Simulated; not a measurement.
# MnSe: bonding charge in real space, part 3 of 3

For MnSe at its listed geometry, this session asks how the density differs from that of free atoms, which states sit where, where an added electron goes, how compression changes the bonding charge and how the functional moves the density.

DFT PBEsol, scalar-relativistic, plane waves, PAW. The steps go on from the part before.

### 6 The cell at 85 % of its volume

The COD entry's cell or inner coordinates are ideal or old and differ from later refinements, so a difference from it is no clean test against experiment.

Fractional coordinates and the k mesh are kept.

File input.yaml:

```yaml
crystal:
  lattice:
    - [0.0, 2.5765696051, 2.5765696051]
    - [2.5765696051, 0.0, 2.5765696051]
    - [2.5765696051, 2.5765696051, 0.0]
  atoms:
    - { symbol: Mn, position: [0.0, 0.0, 0.0], spin: 4.27 }
    - { symbol: Se, position: [0.5, 0.5, 0.5], spin: 0.12 }
magnetization:
  spin_polarized: true
basis:
  ecutwfc: 420
  fft_grid_basis: typed
kpoints:
  mp_grid: { grid: [10, 10, 10] }
hamiltonian:
  xc: pbesol
  pseudopotentials: { kind: paw }
scf:
  occupations: { method: gaussian, width: 0.05 }
output:
  forces: true
  stress: true
  eigenvalues: true
  bader: true
  write_density: true
  volumetric_format: npy
  populations: true
  elf: true
```

The run is started by

```
> dft run input.yaml --threads 2 --pin off --max-ram 4096MiB --backend cpu --events-out ev --progress --plain --runs-dir out
```

What it wrote:

```text
Warning: RAYON_NUM_THREADS=2 ignored (pool sized by the plan → 2); use --threads N
Engine: dft, aarch64-unknown-linux-gnu
Pseudopotentials: kind: paw
Pseudopotential: Mn, paw, valence charge 15, recommended cutoff 420 eV (normal), Mn.paw
Pseudopotential: Se, paw, valence charge 16, recommended cutoff 420 eV (normal), Se.paw
Functional definition: PBEsol
  exchange = pbesol_x
  correlation = pbesol_c
Crystal: 2 atoms, lattice volume = 34.210 Å³
Basis set: ecut = 420 eV, 645 PW (Γ), exchange–correlation on 50×50×50 points (8 copies of the dense FFT grid, shifted against one another)
Bands: 22, of which v1, the nominal top of the filled ones, is band 16 counted from 1 (15 counted from 0)
Symmetry: 48 space group operations
Space group: Fm-3m (ITA 225), of the structure as read, at distance tolerance 3.2e-5 Å
Magnetic group: BNS 225.116 (UNI 1618), of the structure as read, at distance tolerance 3.2e-5 Å
k-points: 47 of 1000
Non-local potential: Mn, projectors of the file, l = 0: 3, l = 1: 2, l = 2: 3, l = 3: 1
Non-local potential: Se, projectors of the file, l = 0: 2, l = 1: 2, l = 2: 3, l = 3: 1
PAW form: soft (Blöchl's): semilocal exchange-correlation on the pseudo side does not see the compensation charge
PAW frozen core: Mn, regenerated for the run's functional, and the local potential with it (the file was generated under x = pbe(κ = 0.804, μ = 0.2195149727645171), c = pbe(β = 0.06672455060314922))
PAW frozen core: Se, regenerated for the run's functional, and the local potential with it (the file was generated under x = pbe(κ = 0.804, μ = 0.2195149727645171), c = pbe(β = 0.06672455060314922))
PAW one-centre angular grid: Mn, 590 points (default); XC on 64 Gauss nodes
PAW one-centre angular grid: Se, 590 points (default); XC on 64 Gauss nodes
Initial density: superposition of atomic densities (chi_scale 0.1, normalization cell, long waves kept (reshape's long-wave potential 0.00 eV rms))
Starting moments: Σ|m| = 4.39 μB on 2 of 2 sites
Initial wavefunctions: pseudopotential atomic-orbital guess
Functional: x = pbesol(κ = 0.804, μ = 0.12345679012345678), c = pbesol(β = 0.046)
SCF iter   1: F=—  HF=-9293.642811 eV  |F-HF|=—  |Δ(HF+E_count)|=         —  Δρ=8.00e-2 (↑7.22e-2 ↓8.00e-2)  dr2=8.57e0  dr2_m=3.12e-2  M=3.885 μB ∫|m|=3.896 μB  β_m=0.30  ethr=3.10e-3  ⟨swp⟩=5.1  Hψ=8613  notcnv=0
Mixer restart at iter 1: flushing history
preconditioner: auto → none  [insulator: Δε(μ)=0.066 eV  Ē_g=9.717 eV  σ=0.050 eV  W_gap=0.57  n_scr=14 (ndim 8)  ℏωp=22.9 eV  f_vac=0.000  D(μ)=1.45/eV (n_scr^D=14)  ε∞_Penn≈6.5]
SCF iter   2: F=—  HF=-9292.966411 eV  |F-HF|=—  |Δ(HF+E_count)|=   6.76e-1  Δρ=2.97e-2 (↑2.97e-2 ↓1.27e-2)  dr2=2.05e-1  dr2_m=7.20e-2  M=4.013 μB ∫|m|=4.022 μB  β_m=0.29  ethr=3.10e-3  ⟨swp⟩=3.2  Hψ=5212  notcnv=0  defer=145
SCF iter   3: F=—  HF=-9292.995882 eV  |F-HF|=—  |Δ(HF+E_count)|=   2.95e-2  Δρ=1.09e-2 (↑1.09e-2 ↓1.08e-2)  dr2=5.94e-2  dr2_m=1.64e-2  M=4.020 μB ∫|m|=4.030 μB  β_m=0.44  ethr=6.63e-4  ⟨swp⟩=2.6  Hψ=3700  notcnv=0  defer=147
SCF iter   4: F=—  HF=-9293.297299 eV  |F-HF|=—  |Δ(HF+E_count)|=   3.01e-1  Δρ=3.48e-3 (↑3.46e-3 ↓3.48e-3)  dr2=8.48e-3  dr2_m=1.98e-4  M=4.082 μB ∫|m|=4.091 μB  β_m=0.67  ethr=1.92e-4  ⟨swp⟩=3.4  Hψ=4011  notcnv=0  defer=147
SCF iter   5: F=—  HF=-9293.406897 eV  |F-HF|=—  |Δ(HF+E_count)|=   1.10e-1  Δρ=2.55e-3 (↑2.20e-3 ↓2.55e-3)  dr2=2.86e-3  dr2_m=1.25e-3  M=4.136 μB ∫|m|=4.143 μB  β_m=0.74  ethr=2.73e-5  ⟨swp⟩=2.0  Hψ=3201  notcnv=0  defer=147
SCF iter   6: F=—  HF=-9293.417215 eV  |F-HF|=—  |Δ(HF+E_count)|=   1.03e-2  Δρ=1.21e-3 (↑1.21e-3 ↓8.17e-4)  dr2=1.63e-4  dr2_m=2.89e-4  M=4.149 μB ∫|m|=4.157 μB  β_m=0.87  ethr=9.21e-6  ⟨swp⟩=2.5  Hψ=3613  notcnv=0  defer=147
SCF iter   7: F=—  HF=-9293.417850 eV  |F-HF|=—  |Δ(HF+E_count)|=   6.35e-4  Δρ=1.88e-4 (↑1.88e-4 ↓9.46e-5)  dr2=1.75e-5  dr2_m=8.05e-7  M=4.154 μB ∫|m|=4.162 μB  β_m=0.84  ethr=5.25e-7  ⟨swp⟩=2.0  Hψ=2833  notcnv=0  defer=145
SCF iter   8: F=—  HF=-9293.417842 eV  |F-HF|=—  |Δ(HF+E_count)|=   8.29e-6  Δρ=1.38e-5 (↑9.88e-6 ↓1.38e-5)  dr2=1.01e-8  dr2_m=3.07e-8  M=4.154 μB ∫|m|=4.161 μB  β_m=0.88  ethr=5.64e-8  ⟨swp⟩=2.0  Hψ=3464  notcnv=0  defer=145
SCF iter   9: F=-9293.417842 eV  HF=-9293.417842 eV  |F-HF|=2.04e-8  |Δ(HF+E_count)|=   4.64e-8  Δρ=8.09e-6 (↑1.74e-6 ↓8.09e-6)  dr2=2.46e-8  dr2_m=5.80e-9  M=4.154 μB ∫|m|=4.161 μB  ethr=3.27e-11  ⟨swp⟩=5.4  Hψ=8759  notcnv=0
SCF 1 converged in 9 iterations: F = -9293.417842 eV  dr2 = 2.46e-8
SCF converged after 9 iterations
Magnetization: 4.1539 μB (17.5769 up, 13.4231 down)
Absolute magnetization: 4.1594 μB (∫|ρ↑−ρ↓|, with the PAW one-centre terms)
Spin contamination: 0.0532 ħ² per cell (⟨S²⟩ above its minimum at these occupations)
Per-site moments (μB) at R_I (Å): [(3.7765246407177986, 1.06283496210375), (0.06560702115509764, 1.06283496210375)]
Free energy (F): -9293.417842 eV
Harris-Foulkes:  -9293.417842 eV  (|F-HF|=2.04e-8)
Internal energy: -9293.416671 eV  (E = F + TS)
E sigma→0 (E₀):  -9293.417257 eV
Entropy (-TS):   -0.001170 eV (-0.585 meV/atom)
Fermi energy:    13.737859 eV
--- Per-component energies (eV) ---
  E_band       = -576.218520
  E_kinetic    = 423.157666
  E_local      = -4083.432528  (includes V_loc(G=0)·N_el)
  E_nonlocal   = -340.501170
  E_hartree    = 1877.905267
  E_xc         = -215.509209
  E_vxc        = -242.300810  (∫ρ·V_xc dr)
  E_paw        = -3144.182881  (= ΣΔE_a)
  E_vpaw       = -88.956332  (= ΣTr[D̂ρ^β])
  E_aug_tail   = -0.000697  (compensation charges beyond the density's cutoff)
  E_ewald      = -3812.031220
  E_core_change = 1.178101  (= ΣΔE_core)
  E_smearing   = -0.001170  (= −TS)
  E_closure    = 0.000000  (closes the sum)
  Σ components = -9293.417842   (vs F -9293.417842, Δ=0.00e0)
--- Forces (eV/Å), atoms counted from 1 ---
  atom   1  Mn    -0.00000000     0.00000000     0.00000000
  atom   2  Se    -0.00000000     0.00000000     0.00000000
  max |Σ_I F_I| component: 5.32e-30 eV/Å
--- Stress (GPa, compression-positive) ---
        2.843261      -0.000000      -0.000000
       -0.000000       2.843261      -0.000000
        0.000000      -0.000000       2.843261
  P = ⅓ Tr σ = 2.8433 GPa (28.433 kbar)
--- Band table (eV; the first three rows and the last of 94) ---
  k-point 0 ↑: bands = ["-67.6626", "-36.5501", "-36.5501", "-36.5501", "-34.7647", "-34.7647", "-34.7536", "-34.7536", "-34.7536", "-1.9590", "10.3578", "10.3578", "10.3578", "10.4675", "10.4675", "12.1443", "12.1443", "12.1443", "15.9668", "22.5075", "22.5075", "22.5075"]
  k-point 1 ↑: bands = ["-67.6625", "-36.5512", "-36.5506", "-36.5506", "-34.7643", "-34.7643", "-34.7536", "-34.7535", "-34.7535", "-1.8422", "10.0479", "10.1065", "10.1065", "10.4303", "10.4303", "11.6009", "12.5444", "12.5444", "16.7489", "21.3780", "22.4369", "22.4369"]
  k-point 2 ↑: bands = ["-67.6624", "-36.5540", "-36.5518", "-36.5518", "-34.7632", "-34.7632", "-34.7534", "-34.7533", "-34.7533", "-1.5103", "8.8742", "9.5299", "9.5299", "10.5703", "10.5703", "11.2269", "13.2886", "13.2886", "17.6279", "20.9174", "21.5417", "21.5417"]
  k-point 46 ↓: bands = ["-63.5872", "-34.7467", "-34.7453", "-34.7387", "-34.7381", "-34.7374", "-32.5563", "-32.5540", "-32.5493", "0.1039", "7.9763", "8.7106", "9.1613", "13.9905", "14.5176", "14.6207", "14.8879", "14.9823", "19.0424", "21.3124", "22.3745", "22.7055"]
--- Löwdin populations: 2 sites ---
  site symbol       q [e]    m [muB]
     0     Mn     14.1927     3.9977
     1     Se     16.6362     0.1367
  spilling = 0.005518 (of n_electrons = 31.000000)
--- Bader charges: 2 sites ---
  site symbol  charge [e]  shift [e]    m [muB]
     0     Mn      0.9405     0.0019     3.9471
     1     Se     -0.9405     0.0019     0.2067
  estimated error of the sums over rays = 4.7e-4 e
```

Run time: 15 s. Hardware: 2 threads of Arm Neoverse N1, shared host; peak memory 0.36 GiB.

Deformation density at this volume.

Deformation density in a lattice plane of the grid's cell (edges 3.64 and 3.64 Å, at 0.000 of the third edge), which holds Mn.

Values in 10⁻³ e/Å³, 12 rows by 12 columns:
```
109.80 106.97  55.48   2.29 -19.04 -12.05  -6.13  -6.27 -12.19 -18.54   2.66  56.27
 38.26  55.48  36.42   1.31 -17.80 -13.25  -6.91  -5.74  -7.26 -13.29 -16.61   2.66
-11.01   2.29   1.31 -12.27 -19.47 -13.24  -7.19  -6.37  -6.43  -7.62 -13.29 -18.54
-18.50 -19.04 -17.80 -19.47 -18.42 -11.95  -6.91  -6.39  -6.82  -6.43  -7.26 -12.19
 -8.98 -12.05 -13.25 -13.24 -11.95  -8.85  -6.13  -5.72  -6.39  -6.37  -5.74  -6.27
 -5.65  -6.13  -6.91  -7.19  -6.91  -6.13  -5.65  -6.13  -6.91  -7.19  -6.91  -6.13
 -8.98  -6.27  -5.74  -6.37  -6.39  -5.72  -6.13  -8.85 -11.95 -13.24 -13.25 -12.05
-18.50 -12.19  -7.26  -6.43  -6.82  -6.39  -6.91 -11.95 -18.42 -19.47 -17.80 -19.04
-11.01 -18.54 -13.29  -7.62  -6.43  -6.37  -7.19 -13.24 -19.47 -12.27   1.31   2.29
 38.26   2.66 -16.61 -13.29  -7.26  -5.74  -6.91 -13.25 -17.80   1.31  36.42  55.48
109.80  56.27   2.66 -18.54 -12.19  -6.27  -6.13 -12.05 -19.04   2.29  55.48 106.97
169.43 109.80  38.26 -11.01 -18.50  -8.98  -5.65  -8.98 -18.50 -11.01  38.26 109.80
```
Columns run along the first of these edges and rows up along the second, over one cell in 12 and 12 even steps from the bottom left corner. Atoms in the plane (fractional): Mn at (0.00, 0.00).

Where does charge go when the atoms form this crystal?

- Mn–Se (2.58 Å): Δρ is +0.04 e/Å³ at the midpoint.
- Outside the cores the largest gain is 0.05 e/Å³, 1.1 Å from a Se nucleus, and the largest loss 0.03 e/Å³, 1.2 Å from a Mn nucleus.
- In all about 0.12 e an atom is rearranged against the free atoms.
- Bader charges: Mn +0.94 and Se −0.94 e.

Metal or insulator at this level?

It is metallic at this level of theory.

### 7 The same cell with LDA

File input.yaml:

```yaml
crystal:
  lattice:
    - [0.0, 2.72, 2.72]
    - [2.72, 0.0, 2.72]
    - [2.72, 2.72, 0.0]
  atoms:
    - { symbol: Mn, position: [0.0, 0.0, 0.0], spin: 4.27 }
    - { symbol: Se, position: [0.5, 0.5, 0.5], spin: 0.12 }
magnetization:
  spin_polarized: true
basis:
  ecutwfc: 420
  fft_grid_basis: typed
kpoints:
  mp_grid: { grid: [10, 10, 10] }
hamiltonian:
  xc: lda
  pseudopotentials: { kind: paw }
scf:
  occupations: { method: gaussian, width: 0.05 }
output:
  forces: true
  stress: true
  eigenvalues: true
  bader: true
  write_density: true
  volumetric_format: npy
  populations: true
```

The run is started by

```
> dft run input.yaml --threads 2 --pin off --max-ram 4096MiB --backend cpu --events-out ev --progress --plain --runs-dir out
```

What it wrote (excerpt; [...] marks lines left out):

```text
Warning: RAYON_NUM_THREADS=2 ignored (pool sized by the plan → 2); use --threads N
[...]
[... 3 set-up lines as earlier in the session ...]
Functional definition: SPW92
[...]
Crystal: 2 atoms, lattice volume = 40.247 Å³
Basis set: ecut = 420 eV, 749 PW (Γ)
[...]
  P = ⅓ Tr σ = -8.4611 GPa (-84.611 kbar)
--- Band table (eV; the first three rows and the last of 94) ---
[... band rows left out ...]
[...]
--- Löwdin populations: 2 sites ---
  site symbol       q [e]    m [muB]
     0     Mn     14.0703     4.3904
     1     Se     16.7800     0.2105
  spilling = 0.004827 (of n_electrons = 31.000000)
--- Bader charges: 2 sites ---
  site symbol  charge [e]  shift [e]    m [muB]
     0     Mn      0.9655     0.0008     4.3439
     1     Se     -0.9655     0.0008     0.2934
  estimated error of the sums over rays = 4.0e-4 e
```

Wall time 17 s (2 threads of Arm Neoverse N1, shared host); peak memory 0.37 GiB.

Density with LDA less that of the base run, valid outside the PAW spheres.

The difference in a lattice plane of the grid's cell (edges 3.85 and 3.85 Å, at 0.000 of the third edge), which holds Mn.

Ten even steps from '0' (-15.47 × 10⁻³ e/Å³) to '9' (7.78 × 10⁻³ e/Å³):
```
001589997766666667899852
323589998766666667789996
877899998766666666778999
999999998766666666677899
999999988766666666666788
889999887766666666666677
777888777666666666666666
666677766666666666666666
666666666666666666666666
666666666666666666666666
666666666666666666666666
666666666666666666777666
766666666666666677788877
877666666666666778899998
988766666666666788999999
999877666666666789999999
899987766666666789999877
369998776666666789998532
025899876666666779998510
002699987666666678999620
```
Columns run along the first of these edges and rows up along the second, over one cell in 24 and 20 even steps from the bottom left corner. Atoms in the plane (fractional): Mn at (0.00, 0.00).

What differs between the two levels of theory?

LDA has more density at the edge of the Mn core regions (up to 0.008 e/Å³) and less 1.1 Å from a Se nucleus (by 0.005 e/Å³). Bader charges are Mn +1.03 and Se −1.03 e with PBEsol and Mn +0.96 and Se −0.96 e with LDA. The integrated |spin density| goes from 4.7 to 4.6 μB a cell.

### 8 Summary of results

This closing draws on all 3 parts.

| quantity | value |
| --- | --- |
| gap on the mesh | none (metal) |
| pressure | -4.9 GPa |
| Bader charges | Mn +1.03, Se -1.03 e |
| moment | 4.73 μB/cell |
| the states at the Fermi level | Mn 3d (60 %) and Se 4p (35 %) |
| at 85 % volume | 2.8 GPa, gap none (metal), Bader Mn +0.94, Se -0.94 e |
| with LDA | gap none (metal), -8.5 GPa, 17 s against 18 s |

**Reading.** Mn–Se (2.72 Å): Δρ is +0.03 e/Å³ at the midpoint. Outside the cores the largest gain is 0.05 e/Å³, 1.1 Å from a Se nucleus, and the largest loss 0.04 e/Å³, at the edge of the Mn core regions. In space (atomic cells sized by Bader volumes, not orbital character) the change of density that the added electron brings, screening included, divides as Se about 55 % and Mn about 45 %; this need not match the band edge's orbital character. Mn–Se goes from 2.72 to 2.58 Å with the volume, and the deformation density at its midpoint from +0.03 to +0.04 e/Å³. With one magnetic atom in the cell only ferromagnetic order fits, and no U was applied, so an antiferromagnetic state was not tested. Without a U such compounds often come out metallic though many are antiferromagnetic insulators.

In a charged cell the pressure and stress hold a term of the neutralising background, so they aren't those of the solid.
